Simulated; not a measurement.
# TiRe: a trial structure relaxed

Where does TiRe go from the start given, structure reported for this formula (Pm-3m, No. 221)?

Program: an electronic-structure code. Level of theory: DFT r2SCAN, scalar-relativistic, plane waves, PAW. These are calculated values, not measurements.

### Step 1. Starting point

It takes space group Pm-3m (No. 221, cubic). The conventional cell has a = 3.118 Å, b = 3.118 Å, c = 3.118 Å, α = 90.00°, β = 90.00°, γ = 90.00°. Ti (site symmetry m-3m) has 8 Re at 2.70 Å as nearest neighbours. Re (site symmetry m-3m) is surrounded by 8 Ti at 2.70 Å.

Coordinates:

```cif
data_structure
_symmetry_space_group_name_H-M 'Pm-3m'
_symmetry_Int_Tables_number 221
_cell_length_a 3.1180
_cell_length_b 3.1180
_cell_length_c 3.1180
_cell_angle_alpha 90.000
_cell_angle_beta 90.000
_cell_angle_gamma 90.000
_cell_volume 30.31
loop_
_atom_site_label
_atom_site_type_symbol
_atom_site_symmetry_multiplicity
_atom_site_Wyckoff_symbol
_atom_site_fract_x
_atom_site_fract_y
_atom_site_fract_z
_atom_site_occupancy
Ti1 Ti 1 b 0.50000 0.50000 0.50000 1
Re1 Re 1 a 0.00000 0.00000 0.00000 1
```

### Step 2. A first look at the start

Input file input.yaml:

```yaml
crystal:
  lattice:
    - [3.118, 0.0, 0.0]
    - [0.0, 3.118, 0.0]
    - [0.0, 0.0, 3.118]
  atoms:
    - { symbol: Ti, position: [0.5, 0.5, 0.5] }
    - { symbol: Re, position: [0.0, 0.0, 0.0] }
basis:
  ecutwfc: 500
kpoints:
  mp_grid: { grid: [6, 6, 6] }
hamiltonian:
  xc: r2scan
scf:
  occupations: { method: gaussian, width: 0.1 }
  lower_state_search: "off"
output:
  forces: true
  stress: true
  eigenvalues: true
```

Started as:

```bash
$ dft run input.yaml --threads 1 --pin off --max-ram 2560MiB --backend cpu --events-out ev --progress --plain --runs-dir out
```

What it wrote, shortened:

```text
Warning: RAYON_NUM_THREADS=1 ignored (pool sized by the plan → 1); use --threads N
[...]
Pseudopotentials: kind: paw
Pseudopotential: Ti, paw, valence charge 12, recommended cutoff 500 eV (meta_gga), Ti.paw
Pseudopotential: Re, paw, valence charge 15, recommended cutoff 500 eV (meta_gga), Re.paw
Functional definition: r2SCAN
[...]
Crystal: 2 atoms, lattice volume = 30.313 Å³
Basis set: ecut = 500 eV, 751 PW (Γ), exchange–correlation on 96×96×96 points (64 copies of the dense FFT grid, shifted against one another)
Bands: 18, of which v1, the nominal top of the filled ones, is band 14 counted from 1 (13 counted from 0)
Symmetry: 48 space group operations
Space group: Pm-3m (ITA 221), of the structure as read, at distance tolerance 3.1e-5 Å
k-points: 20 of 216
[...]
SCF iter   1: F=-13385.618569 eV  HF=-13386.118043 eV  |F-HF|=4.99e-1  |Δ(HF+E_count)|=         —  Δρ=3.40e-2  dr2=5.96e-1  dr2_τ=1.24e-1  ethr=1.77e-3  ⟨swp⟩=4.7  Hψ=1614  notcnv=0
[...]
SCF iter   9: F=-13386.090759 eV  HF=-13386.090759 eV  |F-HF|=3.42e-10  |Δ(HF+E_count)|=   2.66e-9  Δρ=1.06e-6  dr2=3.80e-10  dr2_τ=2.45e-11  ethr=1.16e-10  ⟨swp⟩=2.1  Hψ=1006  notcnv=0
[...]
SCF converged after 9 iterations
Free energy (F): -13386.090759 eV
[...]
E sigma→0 (E₀):  -13386.087580 eV
Entropy (-TS):   -0.006359 eV (-3.180 meV/atom)
Fermi energy:    18.796729 eV
[...]
--- Forces (eV/Å), atoms counted from 1 ---
  atom   1  Ti     0.00000000    -0.00000000     0.00000000
  atom   2  Re    -0.00000000     0.00000000     0.00000000
[...]
--- Stress (GPa, compression-positive) ---
       -3.766872       0.000000       0.000000
        0.000000      -3.766872       0.000000
        0.000000       0.000000      -3.766872
  P = ⅓ Tr σ = -3.7669 GPa (-37.669 kbar)
--- Band table (eV; the first three rows and the last of 20) ---
  k-point 0: bands = ["-62.1838", "-39.6880", "-23.4044", "-23.4044", "-23.4044", "-14.7911", "-14.7911", "-14.7911", "10.6932", "14.4863", "14.4863", "18.7611", "18.7611", "18.7611", "21.9693", "21.9693", "23.7020", "23.7020"]
[...]
```

Run time: 4.8 s. Hardware: 1 thread of Arm Neoverse N1, shared host; peak memory 0.35 GiB.

The probe gives pressure -3.8 GPa, largest force 0.00 eV/Å, gap on this mesh none (metal). The gap decides the next run's mesh: 18×18×18 points.

### Step 3. Full relaxation

input.yaml: that of step 2 with these lines changed.

```diff
@@ -11,3 +11,3 @@
 kpoints:
-  mp_grid: { grid: [6, 6, 6] }
+  mp_grid: { grid: [18, 18, 18] }
 hamiltonian:
@@ -16,3 +16,2 @@
   occupations: { method: gaussian, width: 0.1 }
-  lower_state_search: "off"
 output:
@@ -21 +20,6 @@
   eigenvalues: true
+relax:
+  adjacent_minimum: "off"
+  f_tol: 0.01
+  max_steps: 80
+  cell: { stress_tol: 0.05 }
```

Started as:

```bash
$ dft run input.yaml --threads 1 --pin off --max-ram 2560MiB --backend cpu --events-out ev --progress --plain --runs-dir out
```

What it wrote:

```text
Warning: RAYON_NUM_THREADS=1 ignored (pool sized by the plan → 1); use --threads N
Engine: dft, aarch64-unknown-linux-gnu
[... 4 set-up lines as earlier in the session ...]
  parameter k0 = 0.174
  parameter k1 = 0.065
  parameter a1 = 4.9479
  exchange = r2scan_x(k0 = k0, k1 = k1, a1 = a1)
  correlation = r2scan_c
Crystal: 2 atoms, lattice volume = 30.313 Å³
Basis set: ecut = 500 eV, 751 PW (Γ), exchange–correlation on 96×96×96 points (64 copies of the dense FFT grid, shifted against one another)
Bands: 18, of which v1, the nominal top of the filled ones, is band 14 counted from 1 (13 counted from 0)
[... 2 set-up lines as earlier in the session ...]
k-points: 220 of 5832
Non-local potential: Ti, projectors of the file, l = 0: 3, l = 1: 2, l = 2: 3, l = 3: 1
Non-local potential: Re, projectors of the file, l = 0: 3, l = 1: 2, l = 2: 2, l = 3: 1
PAW form: soft (Blöchl's): semilocal exchange-correlation on the pseudo side does not see the compensation charge
PAW frozen core: Ti, regenerated for the run's functional (the file was generated under x = pbe(κ = 0.804, μ = 0.2195149727645171), c = pbe(β = 0.06672455060314922))
PAW frozen core: Re, regenerated for the run's functional (the file was generated under x = pbe(κ = 0.804, μ = 0.2195149727645171), c = pbe(β = 0.06672455060314922))
PAW one-centre angular grid: Ti, 590 points (default); XC on 160 Gauss nodes
PAW one-centre angular grid: Re, 590 points (default); XC on 160 Gauss nodes
Initial density: superposition of atomic densities (neutral atoms: chi_scale 0, normalization atom), corrected by the library's trained network
Initial wavefunctions: pseudopotential atomic-orbital guess
Functional: x = r2scan, c = r2scan; τ floored in thin density (d = 2e-4 eV/Å³)
SCF iter   1: F=—  HF=-13386.068238 eV  |F-HF|=—  |Δ(HF+E_count)|=         —  Δρ=3.14e-2  dr2=4.89e-1  dr2_τ=1.18e-1  ethr=1.77e-3  ⟨swp⟩=4.7  Hψ=16420  notcnv=0
preconditioner: auto → none  [metal: Δε(μ)=0.016 eV  Ē_g=5.278 eV  σ=0.100 eV  W_gap=0.09  n_scr=6 (ndim 8)  ℏωp=22.4 eV  f_vac=0.000  D(μ)=1.40/eV (n_scr^D=18)  sad-step TF]
SCF iter   2: F=—  HF=-13386.060278 eV  |F-HF|=—  |Δ(HF+E_count)|=   7.96e-3  Δρ=1.55e-2  dr2=1.05e-1  dr2_τ=4.61e-2  ethr=1.77e-3  ⟨swp⟩=2.0  Hψ=6640  notcnv=0  defer=47
SCF iter   3: F=—  HF=-13386.054312 eV  |F-HF|=—  |Δ(HF+E_count)|=   5.97e-3  Δρ=3.09e-3  dr2=7.84e-4  dr2_τ=1.47e-4  ethr=3.90e-4  ⟨swp⟩=2.0  Hψ=5496  notcnv=0  defer=47
SCF iter   4: F=—  HF=-13386.055768 eV  |F-HF|=—  |Δ(HF+E_count)|=   1.46e-3  Δρ=1.37e-3  dr2=8.89e-4  dr2_τ=4.05e-5  ethr=2.90e-6  ⟨swp⟩=2.0  Hψ=6363  notcnv=0  defer=47
SCF iter   5: F=—  HF=-13386.055656 eV  |F-HF|=—  |Δ(HF+E_count)|=   1.12e-4  Δρ=2.05e-4  dr2=2.56e-5  dr2_τ=2.60e-6  ethr=2.90e-6  ⟨swp⟩=2.0  Hψ=4445  notcnv=0  defer=47
SCF iter   6: F=—  HF=-13386.055655 eV  |F-HF|=—  |Δ(HF+E_count)|=   8.69e-7  Δρ=2.03e-4  dr2=2.30e-5  dr2_τ=2.01e-6  ethr=9.46e-8  ⟨swp⟩=2.0  Hψ=4938  notcnv=0  defer=47
SCF iter   7: F=—  HF=-13386.055653 eV  |F-HF|=—  |Δ(HF+E_count)|=   2.08e-6  Δρ=9.02e-5  dr2=4.45e-6  dr2_τ=1.11e-8  ethr=8.53e-8  ⟨swp⟩=1.2  Hψ=3960  notcnv=0  defer=47
SCF iter   8: F=—  HF=-13386.055653 eV  |F-HF|=—  |Δ(HF+E_count)|=   4.57e-7  Δρ=1.96e-5  dr2=2.17e-7  dr2_τ=4.78e-10  ethr=1.65e-8  ⟨swp⟩=1.7  Hψ=4129  notcnv=0  defer=47
SCF iter   9: F=-13386.055653 eV  HF=-13386.055653 eV  |F-HF|=2.80e-9  |Δ(HF+E_count)|=   2.17e-8  Δρ=2.35e-6  dr2=3.20e-9  dr2_τ=1.44e-11  ethr=3.70e-10  ⟨swp⟩=4.4  Hψ=11735  notcnv=0
the search or the solves at the SCF's close seem to have found levels that the self-consistency loop had missed (the run counts 2). By its estimate they hold under 1e-12 electrons; where the run keeps them, the occupations were computed again with them
SCF 1 converged in 9 iterations: F = -13386.055653 eV  dr2 = 3.20e-9
relax step   1: F+E_penalty+E_count = -13386.05565293 eV  Δ(F+E_penalty+E_count) = +0.000e0 eV  max|allowed force component| = 1.085e-29 eV/Å  Δτ_max = 0.0000 Å  P = -3.338 GPa  Ω = 30.313 Å³  (9 SCF iters, dr2 threshold 1.00e-7 eV, accepted)
Crystal: 2 atoms, lattice volume = 29.292 Å³
Basis set: ecut = 500 eV, 739 PW (Γ), exchange–correlation on 96×96×96 points (64 copies of the dense FFT grid, shifted against one another)
Initial density: handed on by an earlier stage of this run
Initial wavefunctions: those handed on with the density
iter 1 solved again at ethr=1.05e-5 eV; its pass at ethr=3.10e-3 eV (dr2=2.85e-3 eV) is discarded
SCF iter   1: F=—  HF=-13386.007785 eV  |F-HF|=—  |Δ(HF+E_count)|=         —  Δρ=2.36e-3  dr2=2.61e-3  dr2_τ=4.14e-2  ethr=1.05e-5  ⟨swp⟩=1.0  Hψ=22737  notcnv=0
preconditioner: auto → none  [metal: Δε(μ)=0.006 eV  Ē_g=5.326 eV  σ=0.100 eV  W_gap=0.04  n_scr=6 (ndim 8)  ℏωp=22.8 eV  f_vac=0.000  D(μ)=1.36/eV (n_scr^D=18)]
SCF iter   2: F=—  HF=-13386.053473 eV  |F-HF|=—  |Δ(HF+E_count)|=   4.57e-2  Δρ=5.69e-3  dr2=1.72e-2  dr2_τ=1.68e-3  ethr=9.66e-6  ⟨swp⟩=2.0  Hψ=7920  notcnv=0  recentre
SCF iter   3: F=—  HF=-13386.051270 eV  |F-HF|=—  |Δ(HF+E_count)|=   2.20e-3  Δρ=8.53e-4  dr2=1.45e-4  dr2_τ=1.54e-5  ethr=9.66e-6  ⟨swp⟩=2.0  Hψ=5268  notcnv=0
SCF iter   4: F=—  HF=-13386.051424 eV  |F-HF|=—  |Δ(HF+E_count)|=   1.54e-4  Δρ=1.98e-4  dr2=1.28e-5  dr2_τ=1.72e-5  ethr=5.35e-7  ⟨swp⟩=3.0  Hψ=6977  notcnv=0
SCF iter   5: F=—  HF=-13386.051438 eV  |F-HF|=—  |Δ(HF+E_count)|=   1.44e-5  Δρ=1.45e-4  dr2=3.50e-6  dr2_τ=7.68e-7  ethr=4.74e-8  ⟨swp⟩=2.5  Hψ=6169  notcnv=0
SCF iter   6: F=—  HF=-13386.051441 eV  |F-HF|=—  |Δ(HF+E_count)|=   3.07e-6  Δρ=4.30e-5  dr2=2.19e-7  dr2_τ=5.80e-8  ethr=1.29e-8  ⟨swp⟩=3.0  Hψ=7075  notcnv=0
SCF iter   7: F=-13386.051442 eV  HF=-13386.051442 eV  |F-HF|=4.91e-8  |Δ(HF+E_count)|=   2.08e-7  Δρ=1.71e-5  dr2=3.34e-8  dr2_τ=8.76e-9  ethr=7.41e-10  ⟨swp⟩=4.5  Hψ=13280  notcnv=0
SCF 2 converged in 7 iterations: F = -13386.051442 eV  dr2 = 3.34e-8
relax step   2: F+E_penalty+E_count = -13386.05144174 eV  Δ(F+E_penalty+E_count) = +4.211e-3 eV  max|allowed force component| = 2.695e-30 eV/Å  Δτ_max = 0.0000 Å  P = +5.021 GPa  Ω = 29.292 Å³  energy of the carried Pulay correction = +3.915e-4 eV  (7 SCF iters, dr2 threshold 2.00e-7 eV, rejected (line search))
Crystal: 2 atoms, lattice volume = 29.897 Å³
iter 1 solved again at ethr=2.92e-6 eV; its pass at ethr=3.10e-3 eV (dr2=7.87e-4 eV) is discarded
SCF iter   1: F=—  HF=-13386.043823 eV  |F-HF|=—  |Δ(HF+E_count)|=         —  Δρ=1.35e-3  dr2=8.45e-4  dr2_τ=1.52e-2  ethr=2.92e-6  ⟨swp⟩=1.6  Hψ=23431  notcnv=0
preconditioner: auto → none  [metal: Δε(μ)=0.011 eV  Ē_g=5.202 eV  σ=0.100 eV  W_gap=0.06  n_scr=6 (ndim 8)  ℏωp=22.5 eV  f_vac=0.000  D(μ)=1.43/eV (n_scr^D=18)]
SCF iter   2: F=—  HF=-13386.060932 eV  |F-HF|=—  |Δ(HF+E_count)|=   1.71e-2  Δρ=3.11e-3  dr2=5.31e-3  dr2_τ=5.52e-4  ethr=2.92e-6  ⟨swp⟩=2.0  Hψ=6951  notcnv=0  recentre
SCF iter   3: F=—  HF=-13386.060275 eV  |F-HF|=—  |Δ(HF+E_count)|=   6.58e-4  Δρ=6.26e-4  dr2=1.07e-4  dr2_τ=6.90e-6  ethr=2.92e-6  ⟨swp⟩=2.1  Hψ=5296  notcnv=0
SCF iter   4: F=—  HF=-13386.060317 eV  |F-HF|=—  |Δ(HF+E_count)|=   4.26e-5  Δρ=1.81e-4  dr2=2.87e-6  dr2_τ=3.93e-6  ethr=3.96e-7  ⟨swp⟩=2.3  Hψ=5038  notcnv=0
SCF iter   5: F=—  HF=-13386.060330 eV  |F-HF|=—  |Δ(HF+E_count)|=   1.30e-5  Δρ=7.30e-5  dr2=8.84e-7  dr2_τ=1.70e-7  ethr=1.06e-8  ⟨swp⟩=2.0  Hψ=6748  notcnv=0
SCF iter   6: F=—  HF=-13386.060330 eV  |F-HF|=—  |Δ(HF+E_count)|=   4.90e-8  Δρ=2.30e-5  dr2=7.06e-8  dr2_τ=7.99e-9  ethr=3.27e-9  ⟨swp⟩=2.0  Hψ=6693  notcnv=0
SCF iter   7: F=—  HF=-13386.060330 eV  |F-HF|=—  |Δ(HF+E_count)|=   4.49e-8  Δρ=1.03e-5  dr2=1.91e-8  dr2_τ=2.78e-9  ethr=2.62e-10  ⟨swp⟩=2.5  Hψ=6786  notcnv=0
SCF iter   8: F=—  HF=-13386.060330 eV  |F-HF|=—  |Δ(HF+E_count)|=   1.06e-9  Δρ=6.25e-6  dr2=6.26e-9  dr2_τ=8.25e-10  ethr=7.06e-11  ⟨swp⟩=2.2  Hψ=5080  notcnv=0
SCF iter   9: F=—  HF=-13386.060330 eV  |F-HF|=—  |Δ(HF+E_count)|=   2.83e-9  Δρ=2.63e-6  dr2=9.89e-10  dr2_τ=1.63e-10  ethr=2.32e-11  ⟨swp⟩=2.3  Hψ=5246  notcnv=0
SCF iter  10: F=—  HF=-13386.060330 eV  |F-HF|=—  |Δ(HF+E_count)|=  7.06e-10  Δρ=3.98e-7  dr2=2.18e-11  dr2_τ=2.86e-12  ethr=3.66e-12  ⟨swp⟩=3.0  Hψ=7052  notcnv=0
SCF iter  11: F=-13386.060330 eV  HF=-13386.060330 eV  |F-HF|=0.00e0  |Δ(HF+E_count)|=  7.28e-12  Δρ=5.08e-9  dr2=6.23e-15  dr2_τ=2.29e-15  ethr=1.00e-12  ⟨swp⟩=5.0  Hψ=14947  notcnv=0
SCF 3 converged in 11 iterations: F = -13386.060330 eV  dr2 = 6.23e-15
relax step   3: F+E_penalty+E_count = -13386.06033014 eV  Δ(F+E_penalty+E_count) = -4.677e-3 eV  max|allowed force component| = 5.719e-30 eV/Å  Δτ_max = 0.0000 Å  P = -0.104 GPa  Ω = 29.897 Å³  energy of the carried Pulay correction = +1.579e-4 eV  (11 SCF iters, accepted)
Crystal: 2 atoms, lattice volume = 29.884 Å³
iter 1 solved again at ethr=1.64e-9 eV; its pass at ethr=3.10e-3 eV (dr2=4.43e-7 eV) is discarded
SCF iter   1: F=—  HF=-13386.060332 eV  |F-HF|=—  |Δ(HF+E_count)|=         —  Δρ=2.85e-5  dr2=3.82e-7  dr2_τ=6.56e-6  ethr=1.64e-9  ⟨swp⟩=2.0  Hψ=22368  notcnv=0
preconditioner: auto → none  [metal: Δε(μ)=0.010 eV  Ē_g=5.211 eV  σ=0.100 eV  W_gap=0.06  n_scr=6 (ndim 8)  ℏωp=22.5 eV  f_vac=0.000  D(μ)=1.43/eV (n_scr^D=18)]
SCF iter   2: F=—  HF=-13386.060339 eV  |F-HF|=—  |Δ(HF+E_count)|=   7.38e-6  Δρ=6.75e-5  dr2=2.49e-6  dr2_τ=2.51e-7  ethr=1.42e-9  ⟨swp⟩=2.0  Hψ=6948  notcnv=0  recentre
SCF iter   3: F=-13386.060339 eV  HF=-13386.060339 eV  |F-HF|=1.47e-8  |Δ(HF+E_count)|=   3.09e-7  Δρ=9.97e-6  dr2=1.68e-8  dr2_τ=2.51e-9  ethr=9.95e-11  ⟨swp⟩=3.0  Hψ=15110  notcnv=0
SCF 4 converged in 3 iterations: F = -13386.060339 eV  dr2 = 1.68e-8
relax step   4: F+E_penalty+E_count = -13386.06033919 eV  Δ(F+E_penalty+E_count) = -9.047e-6 eV  max|allowed force component| = 3.155e-30 eV/Å  Δτ_max = 0.0000 Å  P = +0.000 GPa  Ω = 29.884 Å³  energy of the carried Pulay correction = +1.628e-4 eV  (3 SCF iters, dr2 threshold 2.69e-8 eV, accepted)
Initial wavefunctions: pseudopotential atomic-orbital guess (no wavefunctions were taken with the density)
iter 1 solved again at ethr=2.42e-8 eV; its pass at ethr=3.10e-3 eV (dr2=6.55e-6 eV) is discarded
SCF iter   1: F=—  HF=-13386.060183 eV  |F-HF|=—  |Δ(HF+E_count)|=         —  Δρ=3.22e-5  dr2=4.60e-8  dr2_τ=4.44e-7  ethr=2.42e-8  ⟨swp⟩=3.7  Hψ=28787  notcnv=0
SCF iter   2: F=—  HF=-13386.060182 eV  |F-HF|=—  |Δ(HF+E_count)|=   1.08e-6  Δρ=1.81e-5  dr2=6.43e-8  dr2_τ=1.43e-8  ethr=1.70e-10  ⟨swp⟩=2.0  Hψ=6045  notcnv=0
SCF iter   3: F=—  HF=-13386.060182 eV  |F-HF|=—  |Δ(HF+E_count)|=   2.28e-8  Δρ=2.04e-5  dr2=1.66e-7  dr2_τ=1.75e-8  ethr=1.70e-10  ⟨swp⟩=2.1  Hψ=5300  notcnv=0  recentre
SCF iter   4: F=—  HF=-13386.060182 eV  |F-HF|=—  |Δ(HF+E_count)|=   1.24e-8  Δρ=1.71e-6  dr2=2.08e-10  dr2_τ=1.90e-10  ethr=1.70e-10  ⟨swp⟩=2.0  Hψ=5193  notcnv=0
SCF iter   5: F=—  HF=-13386.060182 eV  |F-HF|=—  |Δ(HF+E_count)|=  3.89e-10  Δρ=8.27e-7  dr2=6.79e-11  dr2_τ=4.38e-11  ethr=1.00e-12  ⟨swp⟩=2.7  Hψ=6840  notcnv=0
SCF iter   6: F=-13386.060182 eV  HF=-13386.060182 eV  |F-HF|=1.09e-11  |Δ(HF+E_count)|=  8.37e-11  Δρ=1.35e-7  dr2=1.87e-12  dr2_τ=1.38e-12  ethr=1.00e-12  ⟨swp⟩=4.4  Hψ=16034  notcnv=0
SCF 5 converged in 6 iterations: F = -13386.060182 eV  dr2 = 1.87e-12
relax step   5: F+E_penalty+E_count = -13386.06018207 eV  Δ(F+E_penalty+E_count) = +1.571e-4 eV  max|allowed force component| = 4.339e-30 eV/Å  Δτ_max = 0.0000 Å  P = -0.006 GPa  Ω = 29.884 Å³  stress off target by 5.50e-3 GPa  SCF on the basis re-selected at this cell (its energy is not comparable with the rows above)  (6 SCF iters)
basis re-selected at this cell: Δ(F+E_penalty+E_count) = +1.571e-4 eV, ΔP = -0.006 GPa vs the last step (what re-selecting the basis moved, of the pressure what is left beyond the Pulay correction that the steps carried, after the strain that the cell walked since its last selection, with what the two solves' SCF thresholds leave and, on support functions, any second-order correction that the steps lacked; it is no measure of the basis error at this ecutwfc). This SCF's stress stands 5.50e-3 GPa from its target on what of the cell is left free (relax.cell.stress_tol is 5.00e-2 GPa) and its largest allowed force component is 4.34e-30 eV/Å (relax.f_tol is 1.00e-2 eV/Å): within both
SCF converged after 6 iterations
Free energy (F): -13386.060182 eV
Harris-Foulkes:  -13386.060182 eV  (|F-HF|=1.09e-11)
Internal energy: -13386.053053 eV  (E = F + TS)
E sigma→0 (E₀):  -13386.056618 eV
Entropy (-TS):   -0.007129 eV (-3.564 meV/atom)
Fermi energy:    19.022568 eV
--- Per-component energies (eV) ---
  E_band       = -244.875403
  E_kinetic    = 816.248104
  E_local      = -1518.177657  (includes V_loc(G=0)·N_el)
  E_nonlocal   = 57.395193
  E_hartree    = 584.978727
  E_xc         = -480.494343
  E_vxc        = -474.783170  (∫ρ·V_xc dr)
  E_paw        = -9746.398311  (= ΣΔE_a)
  E_vpaw       = -322.622614  (= ΣTr[D̂ρ^β])
  E_aug_tail   = 0.000062  (compensation charges beyond the density's cutoff)
  E_vtau       = 27.107262  (kinetic-family band-sum trace: ∫τ·v_τ [+ j·A + Jᵃ·Aᵃ] dr)
  E_ewald      = -3098.880501
  E_core_change = -0.724328  (= ΣΔE_core)
  E_smearing   = -0.007129  (= −TS)
  E_closure    = 0.000000  (closes the sum)
  Σ components = -13386.060182   (vs F -13386.060182, Δ=0.00e0)
--- Forces (eV/Å), atoms counted from 1 ---
  atom   1  Ti    -0.00000000    -0.00000000    -0.00000000
  atom   2  Re     0.00000000    -0.00000000    -0.00000000
  max |Σ_I F_I| component: 1.03e-29 eV/Å
--- Stress (GPa, compression-positive) ---
       -0.005503      -0.000000      -0.000000
       -0.000000      -0.005503      -0.000000
       -0.000000      -0.000000      -0.005503
  P = ⅓ Tr σ = -0.0055 GPa (-0.055 kbar)
--- Band table (eV; the first three rows and the last of 220) ---
  k-point 0: bands = ["-61.8868", "-39.3073", "-23.1089", "-23.1089", "-23.1089", "-14.4105", "-14.4105", "-14.4105", "10.9533", "14.7028", "14.7028", "19.0620", "19.0620", "19.0620", "22.3361", "22.3361", "24.1113", "24.1113"]
  k-point 1: bands = ["-61.8865", "-39.3068", "-23.1149", "-23.1079", "-23.1079", "-14.4185", "-14.4109", "-14.4109", "11.0249", "14.7387", "14.7567", "19.0478", "19.0478", "19.0903", "22.2557", "22.3637", "23.9241", "23.9241"]
  k-point 2: bands = ["-61.8857", "-39.3054", "-23.1322", "-23.1053", "-23.1053", "-14.4415", "-14.4119", "-14.4119", "11.2360", "14.8454", "14.9130", "19.0085", "19.0085", "19.1745", "22.0225", "22.4436", "23.4599", "23.4599"]
  k-point 219: bands = ["-61.8598", "-39.2462", "-23.2725", "-23.2725", "-23.2725", "-14.6203", "-14.6203", "-14.6203", "16.3093", "16.3093", "16.3093", "18.3641", "18.3641", "18.3641", "22.5255", "22.5255", "23.2413", "23.2413"]
--- Relaxed structure (4 steps of the walk, 3 accepted, 1 SCFs on fresh bases) ---
  F+E_penalty+E_count = -13386.06018207 eV   max|allowed force component| = 4.339e-30 eV/Å   (the final SCF, on the basis selected at the relaxed cell)
  cell:  # Å, volume = 29.8840 Å³
    - [3.1032217001327886, -2.597999247897365e-34, 1.9058681741332022e-34]
    - [-2.597999247897365e-34, 3.1032217001327886, 0.0]
    - [1.2638915260041235e-34, 0.0, 3.1032217001327886]
  atoms:
    - { symbol: Ti, position: [0.5, 0.5, 0.5] }
    - { symbol: Re, position: [-9.362962798834838e-48, -9.976691325089627e-118, 2.9259258746358868e-49] }
```

Run time: 2.4 min. Hardware: 1 thread of Arm Neoverse N1, shared host; peak memory 0.49 GiB.

Step by step:

```csv
step,energy from step 1 (eV/cell),largest force component (eV/Å),pressure (GPa),volume (Å³)
1,0.0000,0.0000,-3.34,30.31
2,0.0042,0.0000,5.02,29.29
3,-0.0047,0.0000,-0.10,29.90
4,-0.0047,0.0000,0.00,29.88
5,-0.0045,0.0000,-0.01,29.88
```

Step 1 is the start. Step 5 repeats the geometry before it on a plane-wave basis chosen anew for that cell, so its energy need not be comparable with the rows above. Step 2 was tried and not accepted.

|  | before | after | change |
| --- | --- | --- | --- |
| a (Å) | 3.118 | 3.103 | -0.5 % |
| b (Å) | 3.118 | 3.103 | -0.5 % |
| c (Å) | 3.118 | 3.103 | -0.5 % |
| volume (Å³/atom) | 15.16 | 14.94 | -1.4 % |
| shortest distance (Å) | 2.700 | 2.687 | -0.5 % |
| space group (0.01 Å) | Pm-3m | Pm-3m | same |

Forces and stress were held to the start's 48 operations: a distortion of lower symmetry was not tested.

[end of part 1 of 2]
